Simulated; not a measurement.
**AsH+ (quartet): correlated methods under varied settings at distance As1–H2 = 2.286 Å**

Aim: run AsH+ (quartet) at one geometry under a spread of methods and options, and see what each costs and gives.

Method: the settings change from run to run; program: unnamed code, Gaussian basis.

26 further runs of the same task are left out: 1 for a mislabelled method, 21 that didn't finish, 4 set aside as unsound or not needed.

### Step 1. The geometry

The geometry derives from a PBE0/def2-TZVP stationary point (not a proven minimum). One bond is set to the value named and the two fragments are kept rigid. No spin-orbit coupling is included. The filled d shell of As may be among the frozen orbitals whatever the setting's name suggests; the logs give the count.

2 atoms, charge 1, spin multiplicity 4.

Atoms are counted from 1 here; the program's logs count them from 0.

No contacts short enough for the rule that draws bonds.

### Step 2. CCSDT(Q) on UHF/STO-3G

File in.yaml:

```yaml
crystal:
  periodic: [false, false, false]
  atoms:
    - {symbol: As, position_ang: [0.000000, 0.000000, 0.000000]}
    - {symbol: H, position_ang: [0.000000, 0.000000, 2.286000]}
basis:
  gaussian: {orbitals: STO-3G}
total_charge: 1
magnetization: {spin_polarized: true, initial_magnetization: 3}
correlation: {method: ccsdt_q, electrons: outside_noble_gas}
```

Launch:

```bash
$ dft run in.yaml --threads 1 --pin off --events-out ev --progress --plain --max-ram 2393MiB
```

Standard output:

```text
Functional definition: HF
  name "HF"
  cite "Fock, Z. Phys. 61, 126 (1930) doi:10.1007/BF01340294"
  parent pbe
  exchange = exact_x
  correlation = 0
201 factors; integrals over basis functions are off by at most 4.1e-8 eV
mean field evaluation 1: about -60122.2776 eV, gradient 5.3e0 eV
mean field evaluation 2: about -60122.2794 eV, gradient 5.3e0 eV
mean field evaluation 4: about -60123.2401 eV, gradient 1.1e0 eV
mean field evaluation 8: about -60123.2833 eV, gradient 1.3e-2 eV
mean field evaluation 16: about -60123.2753 eV, gradient 2.2e-1 eV
mean field evaluation 32: about -60121.9522 eV, gradient 2.1e-2 eV
mean field evaluation 64: about -60121.9544 eV, gradient 1.4e-1 eV
mean field -60123.28333687 eV, -2209.4899096047 hartree, gradient 2.9e-6 eV, S^2 3.764907; 5 other end points of the search recorded, 0 dependent functions left out
determinant -60123.28333687 eV, -2209.4899096047 hartree, with singles and doubles -60123.70653853 eV, -2209.5054619790 hartree
determinant -60121.95220250 eV, -2209.4409913192 hartree, with singles and doubles -60122.32493665 eV, -2209.4546890463 hartree
14 core orbitals not correlated: weight in the atoms' cores, before any rotation towards them, 1.000 or more for the frozen orbitals, at most 0.000 for the correlated occupied ones
reference -60123.28333687 eV, -2209.4899096047 hartree; 4, 1 occupied and 1, 4 virtual orbitals, 201 factors
second order -0.18900645 eV of doubles, -0.00000000 eV of singles
cycle   1  -0.27967047 eV  change   -9.1e-2 eV  update   3.7e-2
cycle   2  -0.37041179 eV  change   -9.1e-2 eV  update   2.2e-2
cycle   3  -0.39187707 eV  change   -2.1e-2 eV  update   1.2e-2
cycle   4  -0.42713083 eV  change   -3.5e-2 eV  update   8.1e-3
cycle   5  -0.42320141 eV  change    3.9e-3 eV  update   1.7e-3
cycle   6  -0.42766870 eV  change   -4.5e-3 eV  update   4.4e-4
cycle   7  -0.42556222 eV  change    2.1e-3 eV  update   3.5e-4
cycle   8  -0.42524384 eV  change    3.2e-4 eV  update   8.3e-5
cycle   9  -0.42553768 eV  change   -2.9e-4 eV  update   5.5e-5
cycle  10  -0.42556383 eV  change   -2.6e-5 eV  update   6.4e-6
cycle  11  -0.42556345 eV  change    3.8e-7 eV  update   6.3e-7
cycle  12  -0.42556406 eV  change   -6.1e-7 eV  update   2.6e-7
cycle  13  -0.42556406 eV  change    8.5e-9 eV  update   1.9e-8
perturbative correction 0.00000000 eV, 0.0000000000 hartree
Total energy: -60123.70890092 eV, -2209.5055487953 hartree
```

Wall time 0.39 s (1 thread of Intel Xeon 6975P-C, shared host).

From the report: ⟨S²⟩ of the determinant 3.765 (pure quartet: 3.75); correlation -0.4256 eV; T1 0.023; largest double amplitude 0.13.

### Step 3. CASSCF(3,7)/aug-cc-pVDZ

File in.yaml:

```yaml
crystal:
  periodic: [false, false, false]
  atoms:
    - {symbol: As, position_ang: [0.000000, 0.000000, 0.000000]}
    - {symbol: H, position_ang: [0.000000, 0.000000, 2.286000]}
basis:
  gaussian: {orbitals: aug-cc-pVDZ}
total_charge: 1
magnetization: {spin_polarized: false, initial_magnetization: 3}
correlation: {active_space: {window: {electrons: 3, orbitals: 7}, states: [{multiplicity: 4, weights: [1, 1, 1, 1]}]}}
```

Launched as before.

Standard output:

```text
Functional definition: HF
  name "HF"
  cite "Fock, Z. Phys. 61, 126 (1930) doi:10.1007/BF01340294"
  parent pbe
  exchange = exact_x
  correlation = 0
770 factors; integrals over basis functions are off by at most 2.2e-7 eV
mean field evaluation 1: about -60798.2130 eV, gradient 7.4e0 eV
mean field evaluation 2: about -60798.2131 eV, gradient 7.4e0 eV
mean field evaluation 4: about -60799.1913 eV, gradient 1.6e0 eV
mean field evaluation 8: about -60799.2880 eV, gradient 4.9e-4 eV
mean field evaluation 16: about -60799.1741 eV, gradient 1.2e0 eV
mean field evaluation 32: about -60797.9456 eV, gradient 2.8e-6 eV
mean field -60799.28801740 eV, -2234.3326234018 hartree, gradient 2.0e-6 eV, S^2 3.750000; 5 other end points of the search recorded, 0 dependent functions left out
reference -60799.28801740 eV, -2234.3326234018 hartree; 18, 15 occupied and 27, 30 virtual orbitals, 770 factors
state -60799.34893266 eV, -2234.3348619964 hartree
state -60797.95272695 eV, -2234.2835523830 hartree
state -60797.95272695 eV, -2234.2835523830 hartree
state -60793.26948694 eV, -2234.1114464871 hartree
Total energy: -60797.13096838 eV, -2234.2533533124 hartree
```

It took 2.2 s on 1 thread of Intel Xeon 6975P-C, shared host.

From the report: 35 determinants; active occupations (of the averaged states) 0.75, 0.75, 0.75, 0.74, 0.01, 0.01, 0.00.

### Step 4. BCCD(T) on UHF/cc-pVTZ-DK

File in.yaml:

```yaml
crystal:
  periodic: [false, false, false]
  atoms:
    - {symbol: As, position_ang: [0.000000, 0.000000, 0.000000]}
    - {symbol: H, position_ang: [0.000000, 0.000000, 2.286000]}
basis:
  gaussian: {orbitals: cc-pVTZ-DK}
total_charge: 1
magnetization: {spin_polarized: true, initial_magnetization: 3}
correlation: {method: bccd_t, electrons: valence}
```

Launched as before.

Standard output:

```text
Functional definition: HF
  name "HF"
  cite "Fock, Z. Phys. 61, 126 (1930) doi:10.1007/BF01340294"
  parent pbe
  exchange = exact_x
  correlation = 0
357 factors; integrals over basis functions are off by at most 1.1e-3 eV
mean field evaluation 1: about -61474.7608 eV, gradient 8.8e0 eV
mean field evaluation 2: about -61474.7636 eV, gradient 8.8e0 eV
mean field evaluation 4: about -61475.7805 eV, gradient 2.3e0 eV
mean field evaluation 8: about -61475.9729 eV, gradient 6.3e-3 eV
mean field evaluation 16: about -61475.9667 eV, gradient 2.9e-1 eV
mean field evaluation 32: about -61475.9668 eV, gradient 3.1e-1 eV
mean field evaluation 64: about -61474.6511 eV, gradient 1.5e-1 eV
mean field evaluation 96: about -61469.8667 eV, gradient 4.1e-2 eV
mean field evaluation 128: about -61474.6463 eV, gradient 4.2e-2 eV
mean field -61475.97288452 eV, -2259.2003335951 hartree, gradient 9.2e-6 eV, S^2 3.758707; 5 other end points of the search recorded, 0 dependent functions left out
determinant -61475.97288452 eV, -2259.2003335951 hartree, with singles and doubles -61479.76107117 eV, -2259.3395468866 hartree
determinant -61474.65155203 eV, -2259.1517755218 hartree, with singles and doubles -61478.33741839 eV, -2259.2872286122 hartree
9 core orbitals not correlated: weight in the atoms' cores, before any rotation towards them, 1.000 or more for the frozen orbitals, at most 0.000 for the correlated occupied ones
reference -61475.97288452 eV, -2259.2003335951 hartree; 9, 6 occupied and 39, 42 virtual orbitals, 357 factors
second order -3.42252609 eV of doubles, -0.00000000 eV of singles
cycle   1  -3.77644186 eV  change   -2.5e-1 eV  update   1.5e-2
cycle   2  -3.78277116 eV  change   -6.3e-3 eV  update   4.0e-3
cycle   3  -3.78328043 eV  change   -5.1e-4 eV  update   1.6e-3
cycle   4  -3.78393808 eV  change   -6.6e-4 eV  update   7.9e-4
cycle   5  -3.78387878 eV  change    5.9e-5 eV  update   4.1e-4
cycle   6  -3.78403523 eV  change   -1.6e-4 eV  update   1.6e-4
cycle   7  -3.78399943 eV  change    3.6e-5 eV  update   4.5e-5
cycle   8  -3.78403432 eV  change   -3.5e-5 eV  update   1.7e-5
cycle   9  -3.78403010 eV  change    4.2e-6 eV  update   6.2e-6
perturbative correction -0.15516265 eV, -0.0057021222 hartree
Total energy: -61479.91207727 eV, -2259.3450962585 hartree
Relativity: scalar
```

Run time: 2.5 s. Hardware: 1 thread of Intel Xeon 6975P-C, shared host.

From the report: ⟨S²⟩ of the determinant 3.759 (pure quartet: 3.75); correlation -3.9392 eV; largest double amplitude 0.06.

### Step 5. CCSDT(Q) on ROHF/STO-3G

File in.yaml:

```yaml
crystal:
  periodic: [false, false, false]
  atoms:
    - {symbol: As, position_ang: [0.000000, 0.000000, 0.000000]}
    - {symbol: H, position_ang: [0.000000, 0.000000, 2.286000]}
basis:
  gaussian: {orbitals: STO-3G}
total_charge: 1
magnetization: {spin_polarized: false, initial_magnetization: 3}
correlation: {method: ccsdt_q, electrons: outside_noble_gas}
accuracy: high
```

The command is unchanged.

Standard output:

```text
Functional definition: HF
  name "HF"
  cite "Fock, Z. Phys. 61, 126 (1930) doi:10.1007/BF01340294"
  parent pbe
  exchange = exact_x
  correlation = 0
204 factors; integrals over basis functions are off by at most 1.8e-8 eV
mean field evaluation 1: about -60122.0874 eV, gradient 5.6e0 eV
mean field evaluation 2: about -60122.1004 eV, gradient 5.6e0 eV
mean field evaluation 4: about -60123.1436 eV, gradient 1.5e0 eV
mean field evaluation 8: about -60123.2403 eV, gradient 1.4e-1 eV
mean field evaluation 16: about -60122.9614 eV, gradient 2.3e0 eV
mean field evaluation 32: about -60120.5598 eV, gradient 7.3e0 eV
mean field evaluation 64: about -60116.5190 eV, gradient 5.4e0 eV
mean field evaluation 96: about -60116.3910 eV, gradient 1.4e-1 eV
mean field -60123.24101405 eV, -2209.4883542697 hartree, gradient 2.9e-8 eV, S^2 3.750000; 5 other end points of the search recorded, 0 dependent functions left out
mean field evaluation 128: about -60121.9565 eV, gradient 4.9e-5 eV
determinant -60123.24101405 eV, -2209.4883542697 hartree, with singles and doubles -60123.70453749 eV, -2209.5053884422 hartree
determinant -60121.95211577 eV, -2209.4409881317 hartree, with singles and doubles -60122.32485274 eV, -2209.4546859629 hartree
14 core orbitals not correlated: weight in the atoms' cores, before any rotation towards them, 1.000 or more for the frozen orbitals, at most 0.000 for the correlated occupied ones
reference -60123.24101405 eV, -2209.4883542697 hartree; 4, 1 occupied and 1, 4 virtual orbitals, 204 factors
second order -0.19908980 eV of doubles, -0.01138245 eV of singles
cycle   1  -0.30880733 eV  change   -9.8e-2 eV  update   3.9e-2
cycle   2  -0.39994357 eV  change   -9.1e-2 eV  update   2.4e-2
cycle   3  -0.43887657 eV  change   -3.9e-2 eV  update   1.5e-2
cycle   4  -0.46916885 eV  change   -3.0e-2 eV  update   6.0e-3
cycle   5  -0.46352379 eV  change    5.6e-3 eV  update   1.6e-3
cycle   6  -0.46993503 eV  change   -6.4e-3 eV  update   1.0e-3
cycle   7  -0.46833480 eV  change    1.6e-3 eV  update   6.9e-4
cycle   8  -0.46775932 eV  change    5.8e-4 eV  update   1.5e-4
cycle   9  -0.46761984 eV  change    1.4e-4 eV  update   2.2e-5
cycle  10  -0.46762913 eV  change   -9.3e-6 eV  update   8.8e-6
cycle  11  -0.46766673 eV  change   -3.8e-5 eV  update   7.2e-6
cycle  12  -0.46766583 eV  change    8.9e-7 eV  update   1.8e-7
cycle  13  -0.46766602 eV  change   -1.9e-7 eV  update   5.3e-8
cycle  14  -0.46766608 eV  change   -5.9e-8 eV  update   1.3e-8
cycle  15  -0.46766605 eV  change    3.4e-8 eV  update   3.2e-8
cycle  16  -0.46766602 eV  change    2.8e-8 eV  update   1.3e-8
cycle  17  -0.46766605 eV  change   -2.6e-8 eV  update   1.7e-9
cycle  18  -0.46766603 eV  change    1.9e-8 eV  update   4.3e-9
cycle  19  -0.46766603 eV  change    1.1e-9 eV  update  5.1e-10
cycle  20  -0.46766603 eV  change  -5.1e-10 eV  update  2.3e-10
cycle  21  -0.46766603 eV  change  -2.4e-10 eV  update  5.8e-11
perturbative correction 0.00000000 eV, 0.0000000000 hartree
Total energy: -60123.70868007 eV, -2209.5055406792 hartree
```

Run time: 0.48 s. Hardware: 1 thread of Intel Xeon 6975P-C, shared host.

From the report: correlation -0.4677 eV; T1 0.039; largest double amplitude 0.13.

### Step 6. HF/cc-pVTZ-DK

File in.yaml:

```yaml
crystal:
  periodic: [false, false, false]
  atoms:
    - {symbol: As, position_ang: [0.000000, 0.000000, 0.000000]}
    - {symbol: H, position_ang: [0.000000, 0.000000, 2.286000]}
basis:
  gaussian: {orbitals: cc-pVTZ-DK}
total_charge: 1
magnetization: {spin_polarized: true, initial_magnetization: 3}
hamiltonian: {xc: hf}
output: {orbitals: {seedname: orbitals}}
```

Launched as before.

Standard output:

```text
Functional definition: HF
  name "HF"
  cite "Fock, Z. Phys. 61, 126 (1930) doi:10.1007/BF01340294"
  parent pbe
  exchange = exact_x
  correlation = 0
357 factors; integrals over basis functions are off by at most 1.1e-3 eV
mean field evaluation 1: about -61474.7608 eV, gradient 8.8e0 eV
mean field evaluation 2: about -61474.7636 eV, gradient 8.8e0 eV
mean field evaluation 4: about -61475.7805 eV, gradient 2.3e0 eV
mean field evaluation 8: about -61475.9729 eV, gradient 6.3e-3 eV
mean field evaluation 16: about -61475.6268 eV, gradient 1.2e0 eV
mean field evaluation 32: about -61474.6537 eV, gradient 1.4e-1 eV
mean field -61475.97288452 eV, -2259.2003335951 hartree, gradient 1.3e-5 eV, S^2 3.758707; 0 other end points of the search recorded, 0 dependent functions left out
reference -61475.97288452 eV, -2259.2003335951 hartree; 18, 15 occupied and 39, 42 virtual orbitals, 357 factors
Total energy: -61475.97288452 eV, -2259.2003335951 hartree
Relativity: scalar
```

It took 0.42 s on 1 thread of Intel Xeon 6975P-C, shared host.

From the report: ⟨S²⟩ of the determinant 3.759 (pure quartet: 3.75).

### Step 7. MP2 on ROHF/cc-pVTZ

File in.yaml:

```yaml
crystal:
  periodic: [false, false, false]
  atoms:
    - {symbol: As, position_ang: [0.000000, 0.000000, 0.000000]}
    - {symbol: H, position_ang: [0.000000, 0.000000, 2.286000]}
basis:
  gaussian: {orbitals: cc-pVTZ}
total_charge: 1
magnetization: {spin_polarized: false, initial_magnetization: 3}
correlation: {method: mp2, electrons: outside_noble_gas}
output: {forces: true}
```

The command is unchanged.

Standard output:

```text
Functional definition: HF
  name "HF"
  cite "Fock, Z. Phys. 61, 126 (1930) doi:10.1007/BF01340294"
  parent pbe
  exchange = exact_x
  correlation = 0
358 factors; integrals over basis functions are off by at most 1.1e-3 eV
mean field evaluation 1: about -60800.1128 eV, gradient 9.0e0 eV
mean field evaluation 2: about -60800.1148 eV, gradient 9.0e0 eV
mean field evaluation 4: about -60801.0979 eV, gradient 1.8e0 eV
mean field evaluation 8: about -60801.2125 eV, gradient 5.9e-4 eV
mean field evaluation 16: about -60801.0973 eV, gradient 1.2e0 eV
mean field -60801.21247854 eV, -2234.4033460443 hartree, gradient 2.0e-6 eV, S^2 3.750000; 4 other end points of the search recorded, 0 dependent functions left out
mean field evaluation 32: about -60800.1471 eV, gradient 8.5e0 eV
14 core orbitals not correlated: weight in the atoms' cores, before any rotation towards them, 1.000 or more for the frozen orbitals, at most 0.000 for the correlated occupied ones
reference -60801.21247854 eV, -2234.4033460443 hartree; 4, 1 occupied and 39, 42 virtual orbitals, 358 factors
second order -1.67241268 eV of doubles, -0.05425708 eV of singles
the calculation of the forces begins
Total energy: -60802.93914830 eV, -2234.4667999876 hartree
Atom 0 at     0.000000     0.000000     0.000000 Å, force    -0.000000     0.000000     0.890860 eV/Å
Atom 1 at     0.000000     0.000000     2.286000 Å, force     0.000000    -0.000000    -0.890860 eV/Å
Dipole moment:    -0.000000    -0.000000     0.357087 e Å
```

Wall time 1.7 s (1 thread of Intel Xeon 6975P-C, shared host).

### Step 8. BCCD(T) on ROHF/STO-3G

File in.yaml:

```yaml
crystal:
  periodic: [false, false, false]
  atoms:
    - {symbol: As, position_ang: [0.000000, 0.000000, 0.000000]}
    - {symbol: H, position_ang: [0.000000, 0.000000, 2.286000]}
basis:
  gaussian: {orbitals: STO-3G}
total_charge: 1
magnetization: {spin_polarized: false, initial_magnetization: 3}
correlation: {method: bccd_t, electrons: outside_noble_gas}
output: {forces: true}
```

Launched as before.

Standard output:

```text
Functional definition: HF
  name "HF"
  cite "Fock, Z. Phys. 61, 126 (1930) doi:10.1007/BF01340294"
  parent pbe
  exchange = exact_x
  correlation = 0
181 factors; integrals over basis functions are off by at most 2.2e-5 eV
mean field evaluation 1: about -60122.1005 eV, gradient 5.6e0 eV
mean field evaluation 2: about -60122.1021 eV, gradient 5.6e0 eV
mean field evaluation 4: about -60123.1428 eV, gradient 1.5e0 eV
mean field evaluation 8: about -60123.2432 eV, gradient 1.6e-3 eV
mean field evaluation 16: about -60123.1347 eV, gradient 1.5e0 eV
mean field evaluation 32: about -60123.2432 eV, gradient 1.4e-3 eV
mean field evaluation 64: about -60116.4668 eV, gradient 3.1e0 eV
mean field evaluation 96: about -60116.3905 eV, gradient 2.5e-2 eV
mean field -60123.24101144 eV, -2209.4883541741 hartree, gradient 2.5e-6 eV, S^2 3.750000; 5 other end points of the search recorded, 0 dependent functions left out
mean field evaluation 128: about -60121.9522 eV, gradient 2.1e-2 eV
determinant -60123.24101144 eV, -2209.4883541741 hartree, with singles and doubles -60123.70453483 eV, -2209.5053883443 hartree
determinant -60121.95211245 eV, -2209.4409880097 hartree, with singles and doubles -60122.32484925 eV, -2209.4546858345 hartree
14 core orbitals not correlated: weight in the atoms' cores, before any rotation towards them, 1.000 or more for the frozen orbitals, at most 0.000 for the correlated occupied ones
reference -60123.24101144 eV, -2209.4883541741 hartree; 4, 1 occupied and 1, 4 virtual orbitals, 181 factors
second order -0.19908982 eV of doubles, -0.01138248 eV of singles
cycle   1  -0.47391098 eV  change   -1.0e-2 eV  update   9.5e-3
cycle   2  -0.46773519 eV  change    6.2e-3 eV  update   5.0e-3
cycle   3  -0.46570353 eV  change    2.0e-3 eV  update   1.5e-3
cycle   4  -0.46613785 eV  change   -4.3e-4 eV  update   6.3e-4
cycle   5  -0.46734559 eV  change   -1.2e-3 eV  update   3.7e-4
cycle   6  -0.46759468 eV  change   -2.5e-4 eV  update   9.0e-5
cycle   7  -0.46762039 eV  change   -2.6e-5 eV  update   4.4e-5
cycle   8  -0.46764423 eV  change   -2.4e-5 eV  update   2.2e-5
cycle   9  -0.46767137 eV  change   -2.7e-5 eV  update   8.4e-6
cycle  10  -0.46766665 eV  change    4.7e-6 eV  update   2.0e-6
cycle  11  -0.46766652 eV  change    1.4e-7 eV  update   1.4e-7
perturbative correction 0.00000000 eV, 0.0000000000 hartree
the calculation of the forces begins
Total energy: -60123.70867796 eV, -2209.5055406016 hartree
Atom 0 at     0.000000     0.000000     0.000000 Å, force    -0.000000    -0.000000     1.504589 eV/Å
Atom 1 at     0.000000     0.000000     2.286000 Å, force    -0.000000     0.000000    -1.504589 eV/Å
Dipole moment:     0.000000    -0.000000     0.198792 e Å
```

It took 0.51 s on 1 thread of Intel Xeon 6975P-C, shared host.

From the report: correlation -0.4677 eV; largest double amplitude 0.13.

### Step 9. CCSD on ROHF/cc-pVTZ

File in.yaml:

```yaml
crystal:
  periodic: [false, false, false]
  atoms:
    - {symbol: As, position_ang: [0.000000, 0.000000, 0.000000]}
    - {symbol: H, position_ang: [0.000000, 0.000000, 2.286000]}
basis:
  gaussian: {orbitals: cc-pVTZ, fitting: {mean_field: def2-universal-jkfit}}
total_charge: 1
magnetization: {spin_polarized: false, initial_magnetization: 3}
correlation: {method: ccsd, electrons: outside_noble_gas}
```

The command is unchanged.

Standard output:

```text
Functional definition: HF
  name "HF"
  cite "Fock, Z. Phys. 61, 126 (1930) doi:10.1007/BF01340294"
  parent pbe
  exchange = exact_x
  correlation = 0
284 factors; integrals over basis functions are off by at most 1.5e0 eV
mean field evaluation 1: about -60800.1134 eV, gradient 9.0e0 eV
mean field evaluation 2: about -60800.9275 eV, gradient 5.0e0 eV
mean field evaluation 4: about -60801.1992 eV, gradient 7.5e-1 eV
mean field evaluation 8: about -60800.1134 eV, gradient 9.0e0 eV
mean field evaluation 16: about -60800.4802 eV, gradient 3.0e0 eV
mean field evaluation 32: about -60799.8506 eV, gradient 7.1e-1 eV
mean field evaluation 64: about -60801.1942 eV, gradient 8.6e-1 eV
mean field -60801.21103880 eV, -2234.4032931349 hartree, gradient 2.5e-6 eV, S^2 3.750000; 5 other end points of the search recorded, 0 dependent functions left out
mean field evaluation 96: about -60801.3074 eV, gradient 4.8e-1 eV
determinant -60801.21103880 eV, -2234.4032931349 hartree, with singles and doubles -60803.40396032 eV, -2234.4838815142 hartree
determinant -60799.85259804 eV, -2234.3533713576 hartree, with singles and doubles -60801.96218404 eV, -2234.4308972131 hartree
14 core orbitals not correlated: weight in the atoms' cores, before any rotation towards them, 1.000 or more for the frozen orbitals, at most 0.000 for the correlated occupied ones
reference -60801.21103880 eV, -2234.4032931349 hartree; 4, 1 occupied and 39, 42 virtual orbitals, 284 factors
second order -1.67233682 eV of doubles, -0.05427091 eV of singles
cycle   1  -2.17280713 eV  change   -1.4e-1 eV  update   1.4e-2
cycle   2  -2.17771800 eV  change   -4.9e-3 eV  update   3.5e-3
cycle   3  -2.17936834 eV  change   -1.7e-3 eV  update   1.3e-3
cycle   4  -2.17993717 eV  change   -5.7e-4 eV  update   5.9e-4
cycle   5  -2.17998546 eV  change   -4.8e-5 eV  update   2.5e-4
cycle   6  -2.18005030 eV  change   -6.5e-5 eV  update   9.0e-5
cycle   7  -2.18011759 eV  change   -6.7e-5 eV  update   4.6e-5
cycle   8  -2.18014611 eV  change   -2.9e-5 eV  update   2.0e-5
cycle   9  -2.18014870 eV  change   -2.6e-6 eV  update   4.9e-6
Total energy: -60803.39118750 eV, -2234.4834121217 hartree
```

It took 1.6 s on 1 thread of Intel Xeon 6975P-C, shared host.

From the report: correlation -2.1801 eV; T1 0.026; largest double amplitude 0.07.

[end of part 1 of 2]
